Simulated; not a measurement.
# CO on CuPd (Skaergaardite) (110)

The task, for CuPd (Skaergaardite): cut and relax a (110) slab, then find where and how strongly CO adsorbs.

Program: an electronic-structure code. Level of theory: DFT PBE+D3(BJ), scalar-relativistic, plane waves, PAW. These are calculated values, not measurements.

1 further run of the same task is left out (set aside as unsound or not needed).

## (1) The system as given

Symmetry: Pm-3m, No. 221, cubic system. Conventional cell: a = 2.968 Å, b = 2.968 Å, c = 2.968 Å, α = 90.00°, β = 90.00°, γ = 90.00°. Around Cu (site symmetry m-3m) lie 8 Pd at 2.57 Å. Around Pd (site symmetry m-3m) lie 8 Cu at 2.57 Å.

As a file:

```cif
data_structure
_symmetry_space_group_name_H-M 'Pm-3m'
_symmetry_Int_Tables_number 221
_cell_length_a 2.9681
_cell_length_b 2.9681
_cell_length_c 2.9681
_cell_angle_alpha 90.000
_cell_angle_beta 90.000
_cell_angle_gamma 90.000
_cell_volume 26.15
loop_
_atom_site_label
_atom_site_type_symbol
_atom_site_symmetry_multiplicity
_atom_site_Wyckoff_symbol
_atom_site_fract_x
_atom_site_fract_y
_atom_site_fract_z
_atom_site_occupancy
Cu1 Cu 1 a 0.00000 0.00000 0.00000 1
Pd1 Pd 1 b 0.50000 0.50000 0.50000 1
```

This cell was relaxed beforehand with the same method: volume 13.07 Å³/atom, gap on the mesh none (metal).

## (2) The slab

Miller indices refer to the conventional cell of the relaxed bulk, Pm-3m (No. 221): a = 2.968 Å, b = 2.968 Å, c = 2.968 Å, α = 90.00°, β = 90.00°, γ = 90.00°.

A (110) slab, 6.3 Å thick as cut, with 17 Å of vacuum, in a 2×2 surface cell; its outer planes are CuPd (top) and CuPd (bottom).

The slab as cut. Its planes from the bottom up:

```tsv
plane	atoms per cell	height over the lowest (Å)
1	Cu4Pd4	0.00
2	Cu4Pd4	2.10
3	Cu4Pd4	4.20
4	Cu4Pd4	6.30
```

## (3) Relaxing the clean slab

File input.yaml:

```yaml
crystal:
  lattice:
    - [5.9361405659, 0.0, 0.0]
    - [0.0, 8.3949704964, 0.0]
    - [0.0, 0.0, 23.2962278723]
  atoms:
    - { symbol: Cu, position: [0.0, 0.25, 0.3648659365] }
    - { symbol: Cu, position: [0.0, 0.75, 0.3648659365] }
    - { symbol: Cu, position: [0.5, 0.25, 0.3648659365] }
    - { symbol: Cu, position: [0.5, 0.75, 0.3648659365] }
    - { symbol: Pd, position: [0.25, 0.5, 0.3648659365] }
    - { symbol: Pd, position: [0.25, 0.0, 0.3648659365] }
    - { symbol: Pd, position: [0.75, 0.5, 0.3648659365] }
    - { symbol: Pd, position: [0.75, 0.0, 0.3648659365] }
    - { symbol: Cu, position: [0.0, 0.5, 0.4549553122] }
    - { symbol: Cu, position: [0.0, 0.0, 0.4549553122] }
    - { symbol: Cu, position: [0.5, 0.5, 0.4549553122] }
    - { symbol: Cu, position: [0.5, 0.0, 0.4549553122] }
    - { symbol: Pd, position: [0.25, 0.75, 0.4549553122] }
    - { symbol: Pd, position: [0.25, 0.25, 0.4549553122] }
    - { symbol: Pd, position: [0.75, 0.75, 0.4549553122] }
    - { symbol: Pd, position: [0.75, 0.25, 0.4549553122] }
    - { symbol: Cu, position: [0.0, 0.75, 0.5450446878] }
    - { symbol: Cu, position: [0.0, 0.25, 0.5450446878] }
    - { symbol: Cu, position: [0.5, 0.75, 0.5450446878] }
    - { symbol: Cu, position: [0.5, 0.25, 0.5450446878] }
    - { symbol: Pd, position: [0.25, 0.0, 0.5450446878] }
    - { symbol: Pd, position: [0.25, 0.5, 0.5450446878] }
    - { symbol: Pd, position: [0.75, 0.0, 0.5450446878] }
    - { symbol: Pd, position: [0.75, 0.5, 0.5450446878] }
    - { symbol: Cu, position: [0.0, 0.0, 0.6351340635] }
    - { symbol: Cu, position: [0.0, 0.5, 0.6351340635] }
    - { symbol: Cu, position: [0.5, 0.0, 0.6351340635] }
    - { symbol: Cu, position: [0.5, 0.5, 0.6351340635] }
    - { symbol: Pd, position: [0.25, 0.25, 0.6351340635] }
    - { symbol: Pd, position: [0.25, 0.75, 0.6351340635] }
    - { symbol: Pd, position: [0.75, 0.25, 0.6351340635] }
    - { symbol: Pd, position: [0.75, 0.75, 0.6351340635] }
basis:
  ecutwfc: 420
kpoints:
  mp_grid: { grid: [5, 4, 1] }
hamiltonian:
  xc: pbe
  dispersion: d3bj
scf:
  occupations: { method: gaussian, width: 0.1 }
output:
  forces: true
  eigenvalues: true
  write_density: true
  write_potential: true
  elf: true
  volumetric_format: npy
relax:
  adjacent_minimum: "off"
  f_tol: 0.03
  max_steps: 70
  constraints: [{ sites: [0, 1, 2, 3, 4, 5, 6, 7, 8, 9, 10, 11, 12, 13, 14, 15] }]
efield:
  axis: 3
  dipole_correction: true
```

Command:

```
$ dft run input.yaml --threads 8 --pin off --max-ram 22528MiB --backend cpu --events-out ev --progress --plain --runs-dir out
```

What it wrote:

```text
Warning: RAYON_NUM_THREADS=8 ignored (pool sized by the plan → 8); use --threads N
Engine: dft, x86_64-unknown-linux-gnu
Pseudopotentials: kind: paw
Pseudopotential: Cu, paw, valence charge 19, recommended cutoff 420 eV (normal), Cu.paw
Pseudopotential: Pd, paw, valence charge 18, recommended cutoff 420 eV (normal), Pd.paw
Functional definition: PBE
  parameter kappa = 0.804
  parameter beta = 0.06672455060314922
  exchange = pbe_x(kappa = kappa, mu = beta*pi^2/3)
  correlation = pbe_c(beta = beta)
Crystal: 32 atoms, lattice volume = 1160.938 Å³
Basis set: ecut = 420 eV, 22631 PW (Γ), exchange–correlation on 80×120×320 points (8 copies of the dense FFT grid, shifted against one another)
Bands: 356, of which v1, the nominal top of the filled ones, is band 296 counted from 1 (295 counted from 0)
Symmetry: 16 space group operations
k-points: 9 of 20
Non-local potential: Cu, projectors of the file, l = 0: 3, l = 1: 2, l = 2: 3, l = 3: 1
Non-local potential: Pd, projectors of the file, l = 0: 2, l = 1: 2, l = 2: 2, l = 3: 1
PAW form: soft (Blöchl's): semilocal exchange-correlation on the pseudo side does not see the compensation charge
PAW one-centre angular grid: Cu, 590 points (default); XC on 64 Gauss nodes
PAW one-centre angular grid: Pd, 590 points (default); XC on 64 Gauss nodes
Initial density: superposition of atomic densities (neutral atoms: chi_scale 0, normalization atom), corrected by the library's trained network
Initial wavefunctions: pseudopotential atomic-orbital guess
Functional: x = pbe(κ = 0.804, μ = 0.2195149727645171), c = pbe(β = 0.06672455060314922)
SCF iter   1: F=—  HF=-217577.936059 eV  |F-HF|=—  |Δ(HF+E_count)|=         —  Δρ=3.57e-3  dr2=3.75e-1  ethr=1.77e-3  p=0.000 e·Å  D=9.35e-14 V/Å  ΔV_dip=-0.00 eV  dr2_dipole=4.18e-8  V_vac-E_F(+/−)=5.07/5.07 eV  ⟨swp⟩=7.1  Hψ=13940  notcnv=0  defer=207
efield: sawtooth ramp at fractional position 0.9500 (placed from the atoms, in the widest stretch of the axis that holds none; the zero of the levels goes with the place), width 0.1000; the density the first Hamiltonian is built on has a dipole p = 0.000 e·Å; the dipole correction subtracts the counter field D = 9.35e-14 V/Å, which shifts the + side's vacuum level by -0.00 eV against the − side's; the planar-averaged density in the ramp window peaks in size at 3.0e-5 e/Å³
preconditioner: auto → LDOS  [metal: Δε(μ)=0.042 eV  Ē_g=7.625 eV  σ=0.100 eV  W_gap=0.22  n_scr=280 (ndim 8)  ℏωp=20.0 eV  f_vac=0.593  D(μ)=28.44/eV (n_scr^D=172)  β→1.0]
SCF iter   2: F=—  HF=-217578.023674 eV  |F-HF|=—  |Δ(HF+E_count)|=   8.76e-2  Δρ=6.85e-3  dr2=4.10e-1  ethr=6.34e-5  p=-0.000 e·Å  D=-1.02e-5 V/Å  ΔV_dip=0.00 eV  dr2_dipole=2.50e-7  V_vac-E_F(+/−)=5.06/5.06 eV  ⟨swp⟩=2.2  Hψ=5862  notcnv=0  defer=459
SCF iter   3: F=—  HF=-217577.938969 eV  |F-HF|=—  |Δ(HF+E_count)|=   8.47e-2  Δρ=3.27e-3  dr2=7.48e-2  ethr=6.34e-5  p=-0.000 e·Å  D=-7.81e-6 V/Å  ΔV_dip=0.00 eV  dr2_dipole=2.30e-8  V_vac-E_F(+/−)=5.07/5.07 eV  ⟨swp⟩=2.0  Hψ=5479  notcnv=0  defer=459
SCF iter   4: F=—  HF=-217577.921080 eV  |F-HF|=—  |Δ(HF+E_count)|=   1.79e-2  Δρ=4.50e-4  dr2=7.13e-3  ethr=1.26e-5  p=0.000 e·Å  D=2.90e-6 V/Å  ΔV_dip=-0.00 eV  dr2_dipole=6.83e-8  V_vac-E_F(+/−)=5.05/5.05 eV  ⟨swp⟩=2.0  Hψ=5118  notcnv=0  defer=321
SCF iter   5: F=—  HF=-217577.919749 eV  |F-HF|=—  |Δ(HF+E_count)|=   1.33e-3  Δρ=2.30e-4  dr2=6.54e-4  ethr=1.20e-6  p=-0.000 e·Å  D=-1.53e-6 V/Å  ΔV_dip=0.00 eV  dr2_dipole=1.56e-8  V_vac-E_F(+/−)=5.06/5.06 eV  ⟨swp⟩=2.0  Hψ=4758  notcnv=0  defer=321
SCF iter   6: F=—  HF=-217577.919824 eV  |F-HF|=—  |Δ(HF+E_count)|=   7.52e-5  Δρ=8.52e-5  dr2=7.92e-5  ethr=1.10e-7  p=0.000 e·Å  D=4.91e-7 V/Å  ΔV_dip=-0.00 eV  dr2_dipole=3.90e-9  V_vac-E_F(+/−)=5.06/5.06 eV  ⟨swp⟩=2.0  Hψ=4223  notcnv=0  defer=321
SCF iter   7: F=-217577.919887 eV  HF=-217577.919889 eV  |F-HF|=1.67e-6  |Δ(HF+E_count)|=   6.48e-5  Δρ=3.52e-5  dr2=2.19e-5  ethr=3.80e-9  p=-0.000 e·Å  D=-1.52e-7 V/Å  ΔV_dip=0.00 eV  dr2_dipole=3.11e-10  V_vac-E_F(+/−)=5.06/5.06 eV  ⟨swp⟩=24.6  Hψ=38340  notcnv=0
SCF 1 converged in 7 iterations: F = -217577.919887 eV  dr2 = 2.19e-5
relax step   1: F+E_penalty+E_count = -217577.91988694 eV  Δ(F+E_penalty+E_count) = +0.000e0 eV  max|allowed force component| = 5.818e-2 eV/Å  Δτ_max = 0.0000 Å  (7 SCF iters, dr2 threshold 2.25e-5 eV, accepted)
[... 4 lines left out ...]
efield: sawtooth ramp at fractional position 0.9500 (handed on by an earlier solve), width 0.1000; the density the first Hamiltonian is built on has a dipole p = -0.000 e·Å; the dipole correction subtracts the counter field D = -1.24e-6 V/Å, which shifts the + side's vacuum level by +0.00 eV against the − side's; the planar-averaged density in the ramp window peaks in size at 2.6e-5 e/Å³
[... 8 lines left out ...]
SCF 2 converged in 8 iterations: F = -217577.921575 eV  dr2 = 5.57e-8
relax step   2: F+E_penalty+E_count = -217577.92157490 eV  Δ(F+E_penalty+E_count) = -1.688e-3 eV  max|allowed force component| = 2.097e-2 eV/Å  Δτ_max = 0.0092 Å  (8 SCF iters, accepted)
WARN: The output density's exchange-correlation potential varies sharply where the density is thin. Do not read a vacuum level from v_tot or v_xc, or from such a field of the output density. On a cell that repeats whose density bears no net charge and no dipole along the vacuum's axis use v_es (v_loc + v_h of the components); under efield.dipole_correction with no amplitude use v_es + v_field, which holds any external_charges[].barrier, or the levels of the report's work_function block, which leave it out; under a non-zero efield.amplitude the vacuum is tilted and has no level; on a cell that repeats and bears such a dipole with no correction it is tilted too, and efield.dipole_correction with no amplitude gives each side of its ramp a level where efield: is served; in a cell that repeats whose density bears a net charge (total_charge, or a fill off its count) it is curved and has none; of a slab under crystal.periodic whose density bears no net charge use v_es, which has a level on each side, short of where the two are joined; of another it falls or rises all the way out and has none; of a slab beside external_charges read slab_vacuum_level instead, which it has where they leave it neutral. The grid or the basis barely resolves most such structure, and the values can differ between equally converged runs; as a rule a tighter scf.convergence.dr2_threshold does not remove it. Where the density itself ripples (under the LDA too) a higher basis.ecutwfc lessens it. The files hold the spikes' plane waves up to the density's cutoff. Files: v_tot_of_output_density and the like, and their columns of v_z.tsv (output.write_potential); v_xc_of_output_density and the like, and their columns of v_comp_z.tsv (output.write_potential_components). Measured: with its Gaussian average of σ = 0.25 Å subtracted twice, the exchange-correlation potential is over 0.1 eV at 8 of the grid points where the equally averaged density (valence and model cores) is under 1e-3 e/Å³, and 0.110 eV at the most among them, at an averaged density of 7.7e-9 e/Å³. The input density's (outcome.potential() and, of a run that writes arrays, v_tot and v_xc) is over 0.1 eV, so measured, at 1724 points of its own thin density, 0.179 eV at the most. See output.write_potential in the manual, Limitations
SCF converged after 8 iterations
Free energy (F): -217577.921575 eV
Harris-Foulkes:  -217577.921574 eV  (|F-HF|=4.11e-7)
Internal energy: -217577.780990 eV  (E = F + TS)
E sigma→0 (E₀):  -217577.851283 eV
Entropy (-TS):   -0.140584 eV (-4.393 meV/atom)
Fermi energy:    3.429598 eV
Dipole field:    D = 0.000019 V/Å  (p = 0.000121 e·Å, saw-weighted, corrected)
Work function:   Φ+ = 5.0578 eV   Φ− = 5.0583 eV
Levels:          The Fermi level and band energies are counted from a zero that moves with the ramp; work functions are not
--- Per-component energies (eV) ---
  E_band       = -16289.834403
  E_kinetic    = 13035.458245
  E_local      = -1129934.683176  (includes V_loc(G=0)·N_el)
  E_nonlocal   = 9766.454097
  E_hartree    = 554323.195695
  E_xc         = -4119.051251
  E_vxc        = -5217.078960  (∫ρ·V_xc dr)
  E_paw        = -86658.221332  (= ΣΔE_a)
  E_vpaw       = -12586.347089  (= ΣTr[D̂ρ^β])
  E_aug_tail   = 0.007029  (compensation charges beyond the density's cutoff)
  E_efield     = 0.000000  (sawtooth field / dipole correction)
  E_vefield    = -0.000034  (∫n·V_field dr)
  E_ewald      = 426023.862592
  E_disp       = -14.802890  (pairwise vdW)
  E_smearing   = -0.140584  (= −TS)
  E_closure    = 0.000000  (closes the sum)
  Σ components = -217577.921575   (vs F -217577.921575, Δ=0.00e0)
--- Forces (eV/Å), atoms counted from 1 ---
  atom   1  Cu     0.00000000    -0.00000000    -0.03591569
  atom   2  Cu     0.00000000    -0.00000000    -0.03591569
  atom   3  Cu     0.00000000    -0.00000000    -0.03591569
  atom   4  Cu     0.00000000    -0.00000000    -0.03591569
  atom   5  Pd    -0.00000000     0.00000000     0.02161834
  atom   6  Pd    -0.00000000     0.00000000     0.02161834
  atom   7  Pd     0.00000000     0.00000000     0.02161834
  atom   8  Pd    -0.00000000     0.00000000     0.02161834
  atom   9  Cu     0.00000000    -0.00000000    -0.03568648
  atom  10  Cu     0.00000000    -0.00000000    -0.03568648
  atom  11  Cu     0.00000000    -0.00000000    -0.03568648
  atom  12  Cu     0.00000000    -0.00000000    -0.03568648
  atom  13  Pd    -0.00000000     0.00000000     0.03267241
  atom  14  Pd    -0.00000000     0.00000000     0.03267241
  atom  15  Pd     0.00000000     0.00000000     0.03267241
  atom  16  Pd     0.00000000     0.00000000     0.03267241
  atom  17  Cu    -0.00000000     0.00000000     0.02096637
  atom  18  Cu     0.00000000     0.00000000     0.02096637
  atom  19  Cu    -0.00000000     0.00000000     0.02096637
  atom  20  Cu     0.00000000     0.00000000     0.02096637
  atom  21  Pd     0.00000000    -0.00000000    -0.00851069
  atom  22  Pd     0.00000000    -0.00000000    -0.00851069
  atom  23  Pd    -0.00000000    -0.00000000    -0.00851069
  atom  24  Pd    -0.00000000    -0.00000000    -0.00851069
  atom  25  Cu    -0.00000000     0.00000000     0.01708685
  atom  26  Cu    -0.00000000     0.00000000     0.01708685
  atom  27  Cu    -0.00000000     0.00000000     0.01708685
  atom  28  Cu    -0.00000000     0.00000000     0.01708685
  atom  29  Pd    -0.00000000    -0.00000000    -0.01217037
  atom  30  Pd     0.00000000    -0.00000000    -0.01217037
  atom  31  Pd     0.00000000    -0.00000000    -0.01217037
  atom  32  Pd    -0.00000000    -0.00000000    -0.01217037
  max |Σ_I F_I| component: 2.43e-4 eV/Å
--- Band table (eV; the first three rows and the last of 9) ---
[... 4 lines left out ...]
--- Relaxed structure (2 steps of the walk, 2 accepted, 0 SCFs on fresh bases) ---
  F+E_penalty+E_count = -217577.92157490 eV   max|allowed force component| = 2.097e-2 eV/Å
  atoms:
    - { symbol: Cu, position: [0.0, 0.24999999999999997, 0.3648659365] }
    - { symbol: Cu, position: [0.0, 0.7499999999999999, 0.3648659365] }
    - { symbol: Cu, position: [0.5, 0.24999999999999997, 0.3648659365] }
    - { symbol: Cu, position: [0.5, 0.7499999999999999, 0.3648659365] }
    - { symbol: Pd, position: [0.25, 0.49999999999999994, 0.3648659365] }
    - { symbol: Pd, position: [0.25, 0.0, 0.3648659365] }
    - { symbol: Pd, position: [0.75, 0.49999999999999994, 0.3648659365] }
    - { symbol: Pd, position: [0.75, 0.0, 0.3648659365] }
    - { symbol: Cu, position: [0.0, 0.49999999999999994, 0.4549553122000001] }
    - { symbol: Cu, position: [0.0, 0.0, 0.4549553122000001] }
    - { symbol: Cu, position: [0.5, 0.49999999999999994, 0.4549553122000001] }
    - { symbol: Cu, position: [0.5, 0.0, 0.4549553122000001] }
    - { symbol: Pd, position: [0.25, 0.7499999999999999, 0.4549553122000001] }
    - { symbol: Pd, position: [0.25, 0.24999999999999997, 0.4549553122000001] }
    - { symbol: Pd, position: [0.75, 0.7499999999999999, 0.4549553122000001] }
    - { symbol: Pd, position: [0.75, 0.24999999999999997, 0.4549553122000001] }
    - { symbol: Cu, position: [6.488828635395492e-35, 0.7499999999999999, 0.5453258252373513] }
    - { symbol: Cu, position: [6.488828635395492e-35, 0.24999999999999997, 0.5453258252373513] }
    - { symbol: Cu, position: [0.5, 0.7499999999999999, 0.5453258252373513] }
    - { symbol: Cu, position: [0.5, 0.24999999999999997, 0.5453258252373513] }
    - { symbol: Pd, position: [0.25, 3.0525064046930436e-20, 0.5452428450279284] }
    - { symbol: Pd, position: [0.25, 0.49999999999999994, 0.5452428450279284] }
    - { symbol: Pd, position: [0.75, 3.0525064046930436e-20, 0.5452428450279284] }
    - { symbol: Pd, position: [0.75, 0.49999999999999994, 0.5452428450279284] }
    - { symbol: Cu, position: [0.0, 6.064969133424088e-20, 0.6355277784711145] }
    - { symbol: Cu, position: [0.0, 0.49999999999999994, 0.6355277784711145] }
    - { symbol: Cu, position: [0.5, 6.064969133424088e-20, 0.6355277784711145] }
    - { symbol: Cu, position: [0.5, 0.49999999999999994, 0.6355277784711145] }
    - { symbol: Pd, position: [0.25, 0.24999999999999997, 0.63531687748089] }
    - { symbol: Pd, position: [0.25, 0.7499999999999999, 0.63531687748089] }
    - { symbol: Pd, position: [0.75, 0.24999999999999997, 0.63531687748089] }
    - { symbol: Pd, position: [0.75, 0.7499999999999999, 0.63531687748089] }
```

Wall time 78 s (8 threads of AMD EPYC 9R45 (Zen 5), shared host); peak memory 12 GiB.

Step by step:

| step | E - E(step 1) (eV/cell) | largest force component (eV/Å) |
| --- | --- | --- |
| 1 | 0.0000 | 0.0582 |
| 2 | -0.0017 | 0.0210 |

Step 1 is the start.

The cell repeats along c, and a dipole correction in the vacuum removes the field between the copies.

Atoms 1, 2, 3, 4, 5, 6, 7, 8, 9, 10, 11, 12, 13, 14, 15, 16, counted from 1, stay fixed.

Read from this run: work function 5.06 eV.

Plane-averaged electrostatic potential energy of an electron across the slab, counted from the Fermi level:

(z (Å), V (eV)): (2.62, 5.06), (2.91, 5.06), (3.49, 5.06), (3.79, 5.06), (4.08, 5.06), (4.37, 5.06), (4.95, 5.05), (5.24, 5.05), (5.53, 5.04), (5.82, 5.02), (6.41, 4.89), (6.70, 4.69), (6.99, 4.25), (7.28, 3.26), (7.86, -5.25), (8.15, -12.83), (8.44, -16.97), (9.03, -8.28), (9.32, -1.46), (9.61, 0.20), (9.90, -4.07), (10.48, -16.65), (10.77, -16.00), (11.07, -10.04), (11.36, -2.73), (11.94, -2.62), (12.23, -9.90), (12.52, -15.92), (12.81, -16.70), (13.40, -4.20), (13.69, 0.18), (13.98, -1.36), (14.27, -8.11), (14.85, -16.99), (15.14, -12.98), (15.43, -5.43), (16.02, 3.23), (16.31, 4.23), (16.60, 4.68), (16.89, 4.88), (17.47, 5.02), (17.76, 5.04), (18.05, 5.05), (18.35, 5.05), (18.93, 5.06), (19.22, 5.06), (19.51, 5.06), (19.80, 5.06), (20.38, 5.06), (20.68, 5.06)

Density in a lattice plane of the grid's cell (edges 5.94 and 23.30 Å, at 0.000 of the third edge), which holds Pd and Cu.

Ten even steps from ' ' (0.00 e/Å³) to '@' (58.32 e/Å³):
```
            
            
            
            
            
            
==    ==    
            
  ....  ....
            
@@    @@    
            
            
            
            
            
            
            
            
            
```
Columns run along the first of these edges and rows up along the second, over one cell in 6 and 20 even steps from the bottom left corner. Atoms in the plane (fractional): Pd at (0.25, 0.36), Pd at (0.75, 0.36), Cu at (0.00, 0.45), Cu at (0.50, 0.45), Pd at (0.25, 0.55), Pd at (0.75, 0.55), Cu at (0.00, 0.64), Cu at (0.50, 0.64).

ELF in the same plane.

Ten even steps from '0' (0.00) to '9' (0.88):
```
000000
000000
000000
000000
000000
111111
711711
222222
266266
122122
911911
233233
266266
111111
000000
000000
000000
000000
000000
000000
```
Columns run along the first of these edges and rows up along the second, over one cell in 6 and 20 even steps from the bottom left corner. Atoms in the plane (fractional): Pd at (0.25, 0.36), Pd at (0.75, 0.36), Cu at (0.00, 0.45), Cu at (0.50, 0.45), Pd at (0.25, 0.55), Pd at (0.75, 0.55), Cu at (0.00, 0.64), Cu at (0.50, 0.64).

Both are smooth fields of the valence electrons: close to the nuclei they are not physical.

(Part 1 of 4 ends here.)
